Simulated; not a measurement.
# ZnCl3: candidate structures, part 4 of 4

Aim: relax 2 candidate structures of ZnCl3 by the same steps and rank them by energy.

DFT PBE, scalar-relativistic, plane waves, PAW.

## 10. A run with other settings

The input, input.yaml:

```yaml
crystal:
  lattice:
    - [4.8720855412, 0.0, 0.0]
    - [0.0, 4.8720855412, 0.0]
    - [0.0, 0.0, 4.8720855412]
  atoms:
    - { symbol: Zn, position: [0.0, 0.0, 0.0] }
    - { symbol: Cl, position: [0.5, 0.0, 0.0] }
    - { symbol: Cl, position: [0.0, 0.5, 0.0] }
    - { symbol: Cl, position: [0.0, 0.0, 0.5] }
basis:
  ecutwfc: 420
kpoints:
  mp_grid: { grid: [10, 10, 10] }
hamiltonian:
  xc: pbe
  hubbard: { sites: [{ species: Cl, l: p, u_eff: 40.0 }] }
scf:
  occupations: { method: gaussian, width: 0.1 }
  max_iter: 50
output:
  forces: true
  eigenvalues: true
  stress: true
```

Started as:

```sh
> dft run input.yaml --threads 1 --pin off --max-ram 2560MiB --backend cpu --events-out ev --progress --plain --runs-dir out
```

The log of the run, shortened:

```text
Warning: RAYON_NUM_THREADS=1 ignored (pool sized by the plan → 1); use --threads N
Zn: projections on atomic orbitals take those of the free atom [Ar] 3d10 4s2, of charge +0.00 (hamiltonian.pseudopotentials.projection_atoms); the dataset's partial waves leave at most 6.8e-7 of an orbital's norm unspanned inside its sphere
[...]
  atom   2  Cl    -0.00000000     0.00000000     0.00000000
  atom   3  Cl    -0.00000000     0.00000000     0.00000000
  atom   4  Cl     0.00000000    -0.00000000     0.00000000
[...]
--- Stress (GPa, compression-positive) ---
       -2.685086       0.000000       0.000000
        0.000000      -2.685086       0.000000
        0.000000       0.000000      -2.685086
  P = ⅓ Tr σ = -2.6851 GPa (-26.851 kbar)
--- Band table (eV; the first three rows and the last of 56) ---
[... band rows left out ...]
[...]
Occupation matrices written to <dir>
```

It took 21 s on 1 thread of Arm Neoverse V1, shared host; peak memory 0.47 GiB.

## 11. A look at that input

This run ends as converged, with warnings (filled band counts differ across k points). That alone doesn't make the input a sound one.

Look at the input: hamiltonian.hubbard.sites is [{species: Cl, l: p, u_eff: 40.0}]. The Hubbard parameter is far from any physical value.

The way back: delete hamiltonian.hubbard.sites.

```
    run     ending                                        energy change  pressure (GPa)  gap (eV)  force (eV/Å)  cycles  time
 step 9  converged                                                    0             0.0      0.00          0.00       -  25 s
altered  converged  +4.09 eV/atom (U changed: no physical gain or loss)            -2.7      0.00          0.00      19  21 s
```

Changing the Hubbard U moves the energy by +4.09 eV/atom, and the pressure goes from 0.0 to -2.7 GPa. The U term adds an energy of its own, so the shift says nothing about which run is better.

## 12. Results

This closing draws on all 4 parts.

Formation energies count from the elements, computed with the same settings in runs not shown here.

```
candidate                                                              start  space group at the end  atoms  volume (Å³/atom)  energy above the lowest (meV/atom)  gap on the mesh (eV)  formation energy (eV/atom)
        A  structure listed in a database for this formula (P6_3/m, No. 176)                  P6_3/m      8             35.39                                 0.0                  0.00                      -0.587
        B                                         ReO3 type (Pm-3m, No. 221)                   Pm-3m      4             28.91                                74.2                  0.00                      -0.513
```

**Reading.** The lowest is A, in P6_3/m; B follows 74 meV/atom higher. Other structures, not tried here, may lie lower. With -0.59 eV/atom the lowest lies under the elements, which doesn't yet make it stable against other compounds of them. The final runs have no spin polarisation, so no magnetic state was tried and one may lie lower.
